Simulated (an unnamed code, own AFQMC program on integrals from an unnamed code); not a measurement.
# TiHIClO (quartet): quantum Monte Carlo beside coupled cluster as a fragment species, def2-SVP

How near does AFQMC come to the top of the ladder for TiHIClO (quartet)?

Computed with the unnamed code, Gaussian basis, and an in-house AFQMC program on its integrals; all values are calculated. Level: def2-SVP, frozen cores.

Plan: CCSD(T) on UHF; PBE (unrestricted); CCSD(T) on UHF; r2SCAN (unrestricted); PBE0 (unrestricted); B3LYP (unrestricted); wB97M-V (unrestricted); B2PLYP (unrestricted); CCSD(T) on UHF; PBE (unrestricted); r2SCAN (unrestricted); PBE0 (unrestricted); B3LYP (unrestricted); wB97M-V (unrestricted); B2PLYP (unrestricted); Phaseless AFQMC, CISD trial on UHF.

1 further run of the same task is left out (it didn't finish).

### 1 The geometry

The geometry is a PBE0/def2-SVP stationary point (not a proven minimum). No spin-orbit coupling is included. Elements past krypton take def2 core potentials.

5 atoms, charge 0, spin multiplicity 4.

Atoms are counted from 1 here; the program's logs count them from 0.

Bond lengths: O1–Ti2 1.933 Å, O1–H5 0.964 Å, Ti2–Cl3 2.244 Å, Ti2–I4 2.822 Å. Angles: Ti2–O1–H5 139.1°, O1–Ti2–Cl3 141.2°, O1–Ti2–I4 64.4°, Cl3–Ti2–I4 153.5°.

### 2 CCSD(T) on UHF

File in.yaml:

```yaml
crystal:
  periodic: [false, false, false]
  atoms:
    - {symbol: O, position_ang: [-0.666190, 0.902550, 0.926111]}
    - {symbol: Ti, position_ang: [-0.558922, -0.317463, -0.568764]}
    - {symbol: Cl, position_ang: [-0.999399, -2.447262, -1.122734]}
    - {symbol: I, position_ang: [-0.037579, 2.391713, -1.164102]}
    - {symbol: H, position_ang: [-1.336110, 1.365561, 1.441189]}
basis:
  gaussian: {orbitals: def2-SVP}
magnetization: {spin_polarized: true, initial_magnetization: 3}
correlation: {method: ccsd_t, electrons: outside_noble_gas, hamiltonian_folder: ham}
```

Command:

```console
dft run in.yaml --threads 1 --pin off --events-out ev --progress --plain --max-ram 24576MiB --backend cuda --devices 0, --max-vram 18GiB
```

The program printed, cut to the lines that bear on the results:

```text
Functional definition: HF
  name "HF"
  cite "Fock, Z. Phys. 61, 126 (1930) doi:10.1007/BF01340294"
  parent pbe
[...]
1025 factors; integrals over basis functions are off by at most 7.3e-4 eV
[...]
mean field -45710.54376133 eV, -1679.8314995095 hartree, gradient 5.5e-7 eV, S^2 3.772752; 14 other end points of the search recorded, 0 dependent functions left out
determinant -45710.54376133 eV, -1679.8314995095 hartree, with singles and doubles -45724.00204592 eV, -1680.3260823459 hartree
determinant -45709.47703097 eV, -1679.7922978917 hartree, with singles and doubles -45722.81810483 eV, -1680.2825733132 hartree
determinant -45709.34273300 eV, -1679.7873625323 hartree, with singles and doubles -45722.73542816 eV, -1680.2795350018 hartree
determinant -45709.02675859 eV, -1679.7757506870 hartree, with singles and doubles -45722.23866293 eV, -1680.2612792163 hartree
determinant -45708.74220136 eV, -1679.7652934018 hartree, with singles and doubles -45722.12669978 eV, -1680.2571646463 hartree
24 core orbitals not correlated: weight in the atoms' cores, before any rotation towards them, 0.992 or more for the frozen orbitals, at most 0.006 for the correlated occupied ones
reference -45710.54376133 eV, -1679.8314995095 hartree; 14, 11 occupied and 56, 59 virtual orbitals, 1025 factors
second order -12.53726653 eV of doubles, -0.00000000 eV of singles
cycle   1  -13.46034816 eV  change   -2.1e-3 eV  update   4.1e-3
[...]
cycle  20  -13.46837349 eV  change   -6.0e-6 eV  update   2.8e-5
perturbative correction -0.33788333 eV, -0.0124169834 hartree
Total energy: -45724.35001815 eV, -1680.3388700895 hartree
```

Wall time 11 s (1 × NVIDIA H100 80GB HBM3 with 1 thread of AMD EPYC 7R13 (Zen 3), shared host); peak host memory 1.8 GiB.

From the report: ⟨S²⟩ of the determinant 3.773 (pure quartet: 3.75); correlation -13.8063 eV; T1 0.025; largest double amplitude 0.03.

This run also writes the integrals to the folder ham.

### 3 PBE (unrestricted)

Changes to in.yaml since step 2:

```diff
@@ -11,2 +11,3 @@
 magnetization: {spin_polarized: true, initial_magnetization: 3}
-correlation: {method: ccsd_t, electrons: outside_noble_gas, hamiltonian_folder: ham}
+hamiltonian: {xc: {name: PBE}}
+output: {orbitals: {seedname: orbitals}}
```

Command:

```console
dft run in.yaml --threads 1 --pin off --events-out ev --progress --plain --max-ram 8192MiB --backend cpu
```

The program printed, cut to the lines that bear on the results:

```text
Functional definition: PBE
  name "PBE"
  cite "Perdew, Burke & Ernzerhof, Phys. Rev. Lett. 77, 3865 (1996) doi:10.1103/PhysRevLett.77.3865"
  parent pbe
[...]
1092 factors; their error is unknown
[...]
mean field -45781.64309816 eV, -1682.4443519452 hartree, gradient 9.1e-6 eV, S^2 3.756969; 10 other end points of the search recorded, 0 dependent functions left out
reference -45781.64316945 eV, -1682.4443545650 hartree; 38, 35 occupied and 56, 59 virtual orbitals, 1092 factors
Total energy: -45781.64316945 eV, -1682.4443545650 hartree
```

Wall time 26 s (1 thread of AMD EPYC 7R13 (Zen 3), shared host); peak memory 1.8 GiB.

From the report: ⟨S²⟩ of the determinant 3.757 (pure quartet: 3.75).

### 4 CCSD(T) on UHF

Changes to in.yaml since step 3:

```diff
@@ -9,5 +9,4 @@
 basis:
-  gaussian: {orbitals: def2-SVP}
+  gaussian: {orbitals: def2-TZVPP}
 magnetization: {spin_polarized: true, initial_magnetization: 3}
-hamiltonian: {xc: {name: PBE}}
-output: {orbitals: {seedname: orbitals}}
+correlation: {method: ccsd_t, electrons: outside_noble_gas}
```

Command:

```console
dft run in.yaml --threads 1 --pin off --events-out ev --progress --plain --max-ram 24576MiB --backend cuda --devices 0, --max-vram 18GiB
```

The program printed, cut to the lines that bear on the results:

```text
Functional definition: HF
  name "HF"
  cite "Fock, Z. Phys. 61, 126 (1930) doi:10.1007/BF01340294"
  parent pbe
[...]
1456 factors; integrals over basis functions are off by at most 6.4e-4 eV
[...]
mean field -45720.77128615 eV, -1680.2073541141 hartree, gradient 3.7e-6 eV, S^2 3.777321; 15 other end points of the search recorded, 0 dependent functions left out
determinant -45720.77128615 eV, -1680.2073541141 hartree, with singles and doubles -45739.03277700 eV, -1680.8784515247 hartree
determinant -45720.59522646 eV, -1680.2008840399 hartree, with singles and doubles -45738.71779226 eV, -1680.8668760493 hartree
determinant -45720.52501775 eV, -1680.1983039175 hartree, with singles and doubles -45738.65738013 eV, -1680.8646559444 hartree
determinant -45720.05348692 eV, -1680.1809754790 hartree, with singles and doubles -45738.33558933 eV, -1680.8528303505 hartree
[...]
determinant -45719.14231431 eV, -1680.1474905031 hartree, with singles and doubles -45737.36125461 eV, -1680.8170242101 hartree
determinant -45720.77128615 eV, -1680.2073541141 hartree, with singles and doubles -45739.02568352 eV, -1680.8781908443 hartree
determinant -45720.59522646 eV, -1680.2008840399 hartree, with singles and doubles -45738.71559296 eV, -1680.8667952265 hartree
determinant -45720.52501775 eV, -1680.1983039175 hartree, with singles and doubles -45738.63827782 eV, -1680.8639539472 hartree
24 core orbitals not correlated: weight in the atoms' cores, before any rotation towards them, 0.991 or more for the frozen orbitals, at most 0.006 for the correlated occupied ones
reference -45720.77128615 eV, -1680.2073541141 hartree; 14, 11 occupied and 163, 166 virtual orbitals, 1456 factors
second order -17.20282130 eV of doubles, -0.00000000 eV of singles
cycle   1  -18.25439953 eV  change   -2.2e-6 eV  update   8.1e-6
perturbative correction -0.79939542 eV, -0.0293772400 hartree
Total energy: -45739.82508110 eV, -1680.9075681636 hartree
```

It took 66 s on 1 × NVIDIA H100 80GB HBM3 with 1 thread of AMD EPYC 7R13 (Zen 3), shared host; peak host memory 1.8 GiB.

From the report: ⟨S²⟩ of the determinant 3.777 (pure quartet: 3.75); correlation -19.0538 eV; T1 0.025; largest double amplitude 0.02.

### 5 r2SCAN (unrestricted)

Changes to in.yaml since step 4:

```diff
@@ -9,4 +9,4 @@
 basis:
-  gaussian: {orbitals: def2-TZVPP}
+  gaussian: {orbitals: def2-SVP}
 magnetization: {spin_polarized: true, initial_magnetization: 3}
-correlation: {method: ccsd_t, electrons: outside_noble_gas}
+hamiltonian: {xc: {name: r2SCAN}}
```

Command:

```console
dft run in.yaml --threads 1 --pin off --events-out ev --progress --plain --max-ram 8192MiB --backend cpu
```

The program printed, cut to the lines that bear on the results:

```text
Functional definition: r2SCAN
  name "r2SCAN"
  cite "Furness, Kaplan, Ning, Perdew & Sun, J. Phys. Chem. Lett. 11, 8208 (2020) doi:10.1021/acs.jpclett.0c02405"
  cite "Furness, Kaplan, Ning, Perdew & Sun, J. Phys. Chem. Lett. 11, 9248 (2020) doi:10.1021/acs.jpclett.0c03077"
  parent r2scan
[...]
1092 factors; their error is unknown
[...]
mean field -45796.16763614 eV, -1682.9781188708 hartree, gradient 4.2e-6 eV, S^2 3.760677; 10 other end points of the search recorded, 0 dependent functions left out
reference -45796.16767143 eV, -1682.9781201678 hartree; 38, 35 occupied and 56, 59 virtual orbitals, 1092 factors
Total energy: -45796.16767143 eV, -1682.9781201678 hartree
```

Run time: 59 s. Hardware: 1 thread of AMD EPYC 7R13 (Zen 3), shared host; peak memory 1.8 GiB.

From the report: ⟨S²⟩ of the determinant 3.761 (pure quartet: 3.75).

### 6 PBE0 (unrestricted)

Changes to in.yaml since step 5:

```diff
@@ -11,2 +11,3 @@
 magnetization: {spin_polarized: true, initial_magnetization: 3}
-hamiltonian: {xc: {name: r2SCAN}}
+hamiltonian: {xc: {name: PBE0}}
+output: {orbitals: {seedname: orbitals}}
```

The command is unchanged.

The program printed, cut to the lines that bear on the results:

```text
Functional definition: PBE0
  name "PBE0"
  cite "Adamo & Barone, J. Chem. Phys. 110, 6158 (1999) doi:10.1063/1.478522"
  cite "Perdew, Burke & Ernzerhof, Phys. Rev. Lett. 77, 3865 (1996) doi:10.1103/PhysRevLett.77.3865"
  parent pbe
[...]
1025 factors; integrals over basis functions are off by at most 7.3e-4 eV
[...]
mean field -45784.02404516 eV, -1682.5318501334 hartree, gradient 7.6e-6 eV, S^2 3.759151; 6 other end points of the search recorded, 0 dependent functions left out
reference -45784.02409729 eV, -1682.5318520493 hartree; 38, 35 occupied and 56, 59 virtual orbitals, 1025 factors
Total energy: -45784.02409729 eV, -1682.5318520493 hartree
```

It took 26 s on 1 thread of AMD EPYC 7R13 (Zen 3), shared host; peak memory 1.8 GiB.

From the report: ⟨S²⟩ of the determinant 3.759 (pure quartet: 3.75).

### 7 B3LYP (unrestricted)

Changes to in.yaml since step 6:

```diff
@@ -11,3 +11,2 @@
 magnetization: {spin_polarized: true, initial_magnetization: 3}
-hamiltonian: {xc: {name: PBE0}}
-output: {orbitals: {seedname: orbitals}}
+hamiltonian: {xc: {name: B3LYP}}
```

The command is unchanged.

The program printed, cut to the lines that bear on the results:

```text
Functional definition: B3LYP
  name "B3LYP"
  cite "Stephens, Devlin, Chabalowski & Frisch, J. Phys. Chem. 98, 11623 (1994) doi:10.1021/j100096a001"
  cite "Becke, Phys. Rev. A 38, 3098 (1988) doi:10.1103/PhysRevA.38.3098"
  cite "Lee, Yang & Parr, Phys. Rev. B 37, 785 (1988) doi:10.1103/PhysRevB.37.785"
  cite "Vosko, Wilk & Nusair, Can. J. Phys. 58, 1200 (1980) doi:10.1139/p80-159"
[...]
1025 factors; integrals over basis functions are off by at most 7.3e-4 eV
[...]
mean field -45798.77977459 eV, -1683.0741131883 hartree, gradient 7.5e-6 eV, S^2 3.757078; 6 other end points of the search recorded, 0 dependent functions left out
reference -45798.78006537 eV, -1683.0741238744 hartree; 38, 35 occupied and 56, 59 virtual orbitals, 1025 factors
Total energy: -45798.78006537 eV, -1683.0741238744 hartree
```

Run time: 22 s. Hardware: 1 thread of AMD EPYC 7R13 (Zen 3), shared host; peak memory 1.8 GiB.

From the report: ⟨S²⟩ of the determinant 3.757 (pure quartet: 3.75).

### 8 wB97M-V (unrestricted)

Changes to in.yaml since step 7:

```diff
@@ -11,2 +11,3 @@
 magnetization: {spin_polarized: true, initial_magnetization: 3}
-hamiltonian: {xc: {name: B3LYP}}
+hamiltonian: {xc: {name: wB97M-V}}
+output: {orbitals: {seedname: orbitals}}
```

The command is unchanged.

The program printed, cut to the lines that bear on the results:

```text
Functional definition: wB97M-V
  name "wB97M-V"
  cite "Mardirossian & Head-Gordon, J. Chem. Phys. 144, 214110 (2016) doi:10.1063/1.4952647"
  cite "Becke, J. Chem. Phys. 107, 8554 (1997) doi:10.1063/1.475007"
  cite "Vydrov & Van Voorhis, J. Chem. Phys. 133, 244103 (2010) doi:10.1063/1.3521275"
  # Of w^i u^j: cxij and so on, Table III.
[...]
  gx(w, u) = 1 - cx + cx01*u + cx10*w
  gss(w, u) = css00 + css04*u^4 + css10*w + css20*w^2 + css43*w^4*u^3
  gos(w, u) = cos00 + cos10*w + (cos20 + cos21*u)*w^2 + (cos60 + cos61*u)*w^6
[...]
      + integral(e_c_pw_mod_opposite_spin*gos(b97_w_opposite, b97_u_opposite)) + vv10(b, c)
1025 factors; integrals over basis functions are off by at most 7.3e-4 eV
200 factors; integrals over basis functions are off by at most 1.7e-4 eV
[...]
mean field -45792.12752733 eV, -1682.8296476105 hartree, gradient 4.8e-6 eV, S^2 3.756555; 6 other end points of the search recorded, 0 dependent functions left out
reference -45792.12760817 eV, -1682.8296505813 hartree; 38, 35 occupied and 56, 59 virtual orbitals, 1025 factors
Total energy: -45792.12760817 eV, -1682.8296505813 hartree
```

Wall time 81 s (1 thread of AMD EPYC 7R13 (Zen 3), shared host); peak memory 1.8 GiB.

From the report: ⟨S²⟩ of the determinant 3.757 (pure quartet: 3.75).

### 9 B2PLYP (unrestricted)

Changes to in.yaml since step 8:

```diff
@@ -11,3 +11,3 @@
 magnetization: {spin_polarized: true, initial_magnetization: 3}
-hamiltonian: {xc: {name: wB97M-V}}
-output: {orbitals: {seedname: orbitals}}
+hamiltonian: {xc: {name: B2PLYP}}
+correlation: {electrons: outside_noble_gas}
```

Same command.

The program printed, cut to the lines that bear on the results:

```text
Functional definition: B2PLYP
  name "B2PLYP"
  cite "Grimme, J. Chem. Phys. 124, 034108 (2006) doi:10.1063/1.2148954"
  cite "Becke, Phys. Rev. A 38, 3098 (1988) doi:10.1103/PhysRevA.38.3098"
  cite "Lee, Yang & Parr, Phys. Rev. B 37, 785 (1988) doi:10.1103/PhysRevB.37.785"
[...]
1025 factors; integrals over basis functions are off by at most 7.3e-4 eV
[...]
mean field -45770.48431190 eV, -1682.0342741137 hartree, gradient 4.9e-6 eV, S^2 3.763120; 7 other end points of the search recorded, 0 dependent functions left out
24 core orbitals not correlated: weight in the atoms' cores, before any rotation towards them, 0.994 or more for the frozen orbitals, at most 0.004 for the correlated occupied ones
reference -45770.48449475 eV, -1682.0342808336 hartree; 14, 11 occupied and 56, 59 virtual orbitals, 1025 factors
second order -15.83821462 eV of doubles, -0.00000000 eV of singles
Total energy: -45774.76081270 eV, -1682.1914326196 hartree
```

Run time: 34 s. Hardware: 1 thread of AMD EPYC 7R13 (Zen 3), shared host; peak memory 1.8 GiB.

From the report: ⟨S²⟩ of the determinant 3.763 (pure quartet: 3.75).

### 10 CCSD(T) on UHF

Changes to in.yaml since step 9:

```diff
@@ -9,5 +9,4 @@
 basis:
-  gaussian: {orbitals: def2-SVP}
+  gaussian: {orbitals: "def2-QZVPP.json"}
 magnetization: {spin_polarized: true, initial_magnetization: 3}
-hamiltonian: {xc: {name: B2PLYP}}
-correlation: {electrons: outside_noble_gas}
+correlation: {method: ccsd_t, electrons: outside_noble_gas}
```

Command:

```console
dft run in.yaml --threads 1 --pin off --events-out ev --progress --plain --max-ram 24576MiB --backend cuda --devices 0, --max-vram 18GiB
```

The program printed, cut to the lines that bear on the results:

```text
Functional definition: HF
  name "HF"
  cite "Fock, Z. Phys. 61, 126 (1930) doi:10.1007/BF01340294"
  parent pbe
[...]
2077 factors; integrals over basis functions are off by at most 7.8e-4 eV
[...]
mean field -45721.68382000 eV, -1680.2408891147 hartree, gradient 2.9e-6 eV, S^2 3.778249; 13 other end points of the search recorded, 0 dependent functions left out
determinant -45721.68382000 eV, -1680.2408891147 hartree, with singles and doubles -45741.68856901 eV, -1680.9760500811 hartree
determinant -45721.58986231 eV, -1680.2374362333 hartree, with singles and doubles -45741.57206209 eV, -1680.9717685307 hartree
determinant -45721.50825556 eV, -1680.2344372406 hartree, with singles and doubles -45741.38151628 eV, -1680.9647661014 hartree
determinant -45720.62176024 eV, -1680.2018591382 hartree, with singles and doubles -45740.59574695 eV, -1680.9358896112 hartree
determinant -45720.07417569 eV, -1680.1817357774 hartree, with singles and doubles -45740.02905990 eV, -1680.9150642460 hartree
determinant -45721.68382000 eV, -1680.2408891147 hartree, with singles and doubles -45741.52735184 eV, -1680.9701254592 hartree
determinant -45721.58986231 eV, -1680.2374362333 hartree, with singles and doubles -45741.41178446 eV, -1680.9658784365 hartree
determinant -45721.50825556 eV, -1680.2344372406 hartree, with singles and doubles -45741.22683642 eV, -1680.9590817215 hartree
24 core orbitals not correlated: weight in the atoms' cores, before any rotation towards them, 0.991 or more for the frozen orbitals, at most 0.006 for the correlated occupied ones
reference -45721.68382000 eV, -1680.2408891147 hartree; 14, 11 occupied and 294, 297 virtual orbitals, 2077 factors
second order -18.91919356 eV of doubles, -0.00000000 eV of singles
cycle   1  -19.84353391 eV  change   -2.1e-6 eV  update   7.4e-6
perturbative correction -0.94765563 eV, -0.0348257019 hartree
Total energy: -45742.47500954 eV, -1681.0049512375 hartree
```

It took 5.5 min on 1 × NVIDIA H100 80GB HBM3 with 1 thread of AMD EPYC 7R13 (Zen 3), shared host; peak host memory 2.4 GiB.

From the report: ⟨S²⟩ of the determinant 3.778 (pure quartet: 3.75); correlation -20.7912 eV; T1 0.025; largest double amplitude 0.02.

### 11 PBE (unrestricted)

Changes to in.yaml since step 10:

```diff
@@ -9,4 +9,5 @@
 basis:
-  gaussian: {orbitals: "def2-QZVPP.json"}
+  gaussian: {orbitals: def2-TZVP}
 magnetization: {spin_polarized: true, initial_magnetization: 3}
-correlation: {method: ccsd_t, electrons: outside_noble_gas}
+hamiltonian: {xc: {name: PBE}}
+output: {orbitals: {seedname: orbitals}}
```

Launched as before.

The program printed, cut to the lines that bear on the results:

```text
Functional definition: PBE
  name "PBE"
  cite "Perdew, Burke & Ernzerhof, Phys. Rev. Lett. 77, 3865 (1996) doi:10.1103/PhysRevLett.77.3865"
  parent pbe
[...]
1231 factors; their error is unknown
[...]
mean field -45791.93583750 eV, -1682.8226031393 hartree, gradient 6.3e-6 eV, S^2 3.757280; 10 other end points of the search recorded, 0 dependent functions left out
reference -45791.93588957 eV, -1682.8226050527 hartree; 38, 35 occupied and 131, 134 virtual orbitals, 1231 factors
Total energy: -45791.93588957 eV, -1682.8226050527 hartree
```

Run time: 18 s. Hardware: 1 × NVIDIA H100 80GB HBM3 with 1 thread of AMD EPYC 7R13 (Zen 3), shared host; peak host memory 1.8 GiB.

From the report: ⟨S²⟩ of the determinant 3.757 (pure quartet: 3.75).

### 12 r2SCAN (unrestricted)

Changes to in.yaml since step 11:

```diff
@@ -11,3 +11,2 @@
 magnetization: {spin_polarized: true, initial_magnetization: 3}
-hamiltonian: {xc: {name: PBE}}
-output: {orbitals: {seedname: orbitals}}
+hamiltonian: {xc: {name: r2SCAN}}
```

The command is unchanged.

The program printed, cut to the lines that bear on the results:

```text
Functional definition: r2SCAN
  name "r2SCAN"
  cite "Furness, Kaplan, Ning, Perdew & Sun, J. Phys. Chem. Lett. 11, 8208 (2020) doi:10.1021/acs.jpclett.0c02405"
  cite "Furness, Kaplan, Ning, Perdew & Sun, J. Phys. Chem. Lett. 11, 9248 (2020) doi:10.1021/acs.jpclett.0c03077"
  parent r2scan
[...]
1231 factors; their error is unknown
[...]
mean field -45806.21005726 eV, -1683.3471710400 hartree, gradient 7.6e-6 eV, S^2 3.762163; 10 other end points of the search recorded, 0 dependent functions left out
reference -45806.21007820 eV, -1683.3471718095 hartree; 38, 35 occupied and 131, 134 virtual orbitals, 1231 factors
Total energy: -45806.21007820 eV, -1683.3471718095 hartree
```

It took 21 s on 1 × NVIDIA H100 80GB HBM3 with 1 thread of AMD EPYC 7R13 (Zen 3), shared host; peak host memory 1.8 GiB.

From the report: ⟨S²⟩ of the determinant 3.762 (pure quartet: 3.75).

### 13 PBE0 (unrestricted)

Changes to in.yaml since step 12:

```diff
@@ -11,2 +11,3 @@
 magnetization: {spin_polarized: true, initial_magnetization: 3}
-hamiltonian: {xc: {name: r2SCAN}}
+hamiltonian: {xc: {name: PBE0}}
+output: {orbitals: {seedname: orbitals}}
```

Same command.

The program printed, cut to the lines that bear on the results:

```text
Functional definition: PBE0
  name "PBE0"
  cite "Adamo & Barone, J. Chem. Phys. 110, 6158 (1999) doi:10.1063/1.478522"
  cite "Perdew, Burke & Ernzerhof, Phys. Rev. Lett. 77, 3865 (1996) doi:10.1103/PhysRevLett.77.3865"
  parent pbe
[...]
1347 factors; their error is unknown
[...]
mean field -45794.14619770 eV, -1682.9038323783 hartree, gradient 4.0e-6 eV, S^2 3.760180; 6 other end points of the search recorded, 0 dependent functions left out
reference -45794.14623499 eV, -1682.9038337486 hartree; 38, 35 occupied and 131, 134 virtual orbitals, 1347 factors
Total energy: -45794.14623499 eV, -1682.9038337486 hartree
```

Run time: 17 s. Hardware: 1 × NVIDIA H100 80GB HBM3 with 1 thread of AMD EPYC 7R13 (Zen 3), shared host; peak host memory 1.8 GiB.

From the report: ⟨S²⟩ of the determinant 3.760 (pure quartet: 3.75).

### 14 B3LYP (unrestricted)

Changes to in.yaml since step 13:

```diff
@@ -11,3 +11,2 @@
 magnetization: {spin_polarized: true, initial_magnetization: 3}
-hamiltonian: {xc: {name: PBE0}}
-output: {orbitals: {seedname: orbitals}}
+hamiltonian: {xc: {name: B3LYP}}
```

The command is unchanged.

The program printed, cut to the lines that bear on the results:

```text
Functional definition: B3LYP
  name "B3LYP"
  cite "Stephens, Devlin, Chabalowski & Frisch, J. Phys. Chem. 98, 11623 (1994) doi:10.1021/j100096a001"
  cite "Becke, Phys. Rev. A 38, 3098 (1988) doi:10.1103/PhysRevA.38.3098"
  cite "Lee, Yang & Parr, Phys. Rev. B 37, 785 (1988) doi:10.1103/PhysRevB.37.785"
  cite "Vosko, Wilk & Nusair, Can. J. Phys. 58, 1200 (1980) doi:10.1139/p80-159"
[...]
1332 factors; their error is unknown
[...]
mean field -45809.06665571 eV, -1683.4521490967 hartree, gradient 9.1e-6 eV, S^2 3.757821; 6 other end points of the search recorded, 0 dependent functions left out
reference -45809.06690967 eV, -1683.4521584295 hartree; 38, 35 occupied and 131, 134 virtual orbitals, 1332 factors
Total energy: -45809.06690967 eV, -1683.4521584295 hartree
```

It took 17 s on 1 × NVIDIA H100 80GB HBM3 with 1 thread of AMD EPYC 7R13 (Zen 3), shared host; peak host memory 1.8 GiB.

From the report: ⟨S²⟩ of the determinant 3.758 (pure quartet: 3.75).

(Part 1 of 2 ends here.)
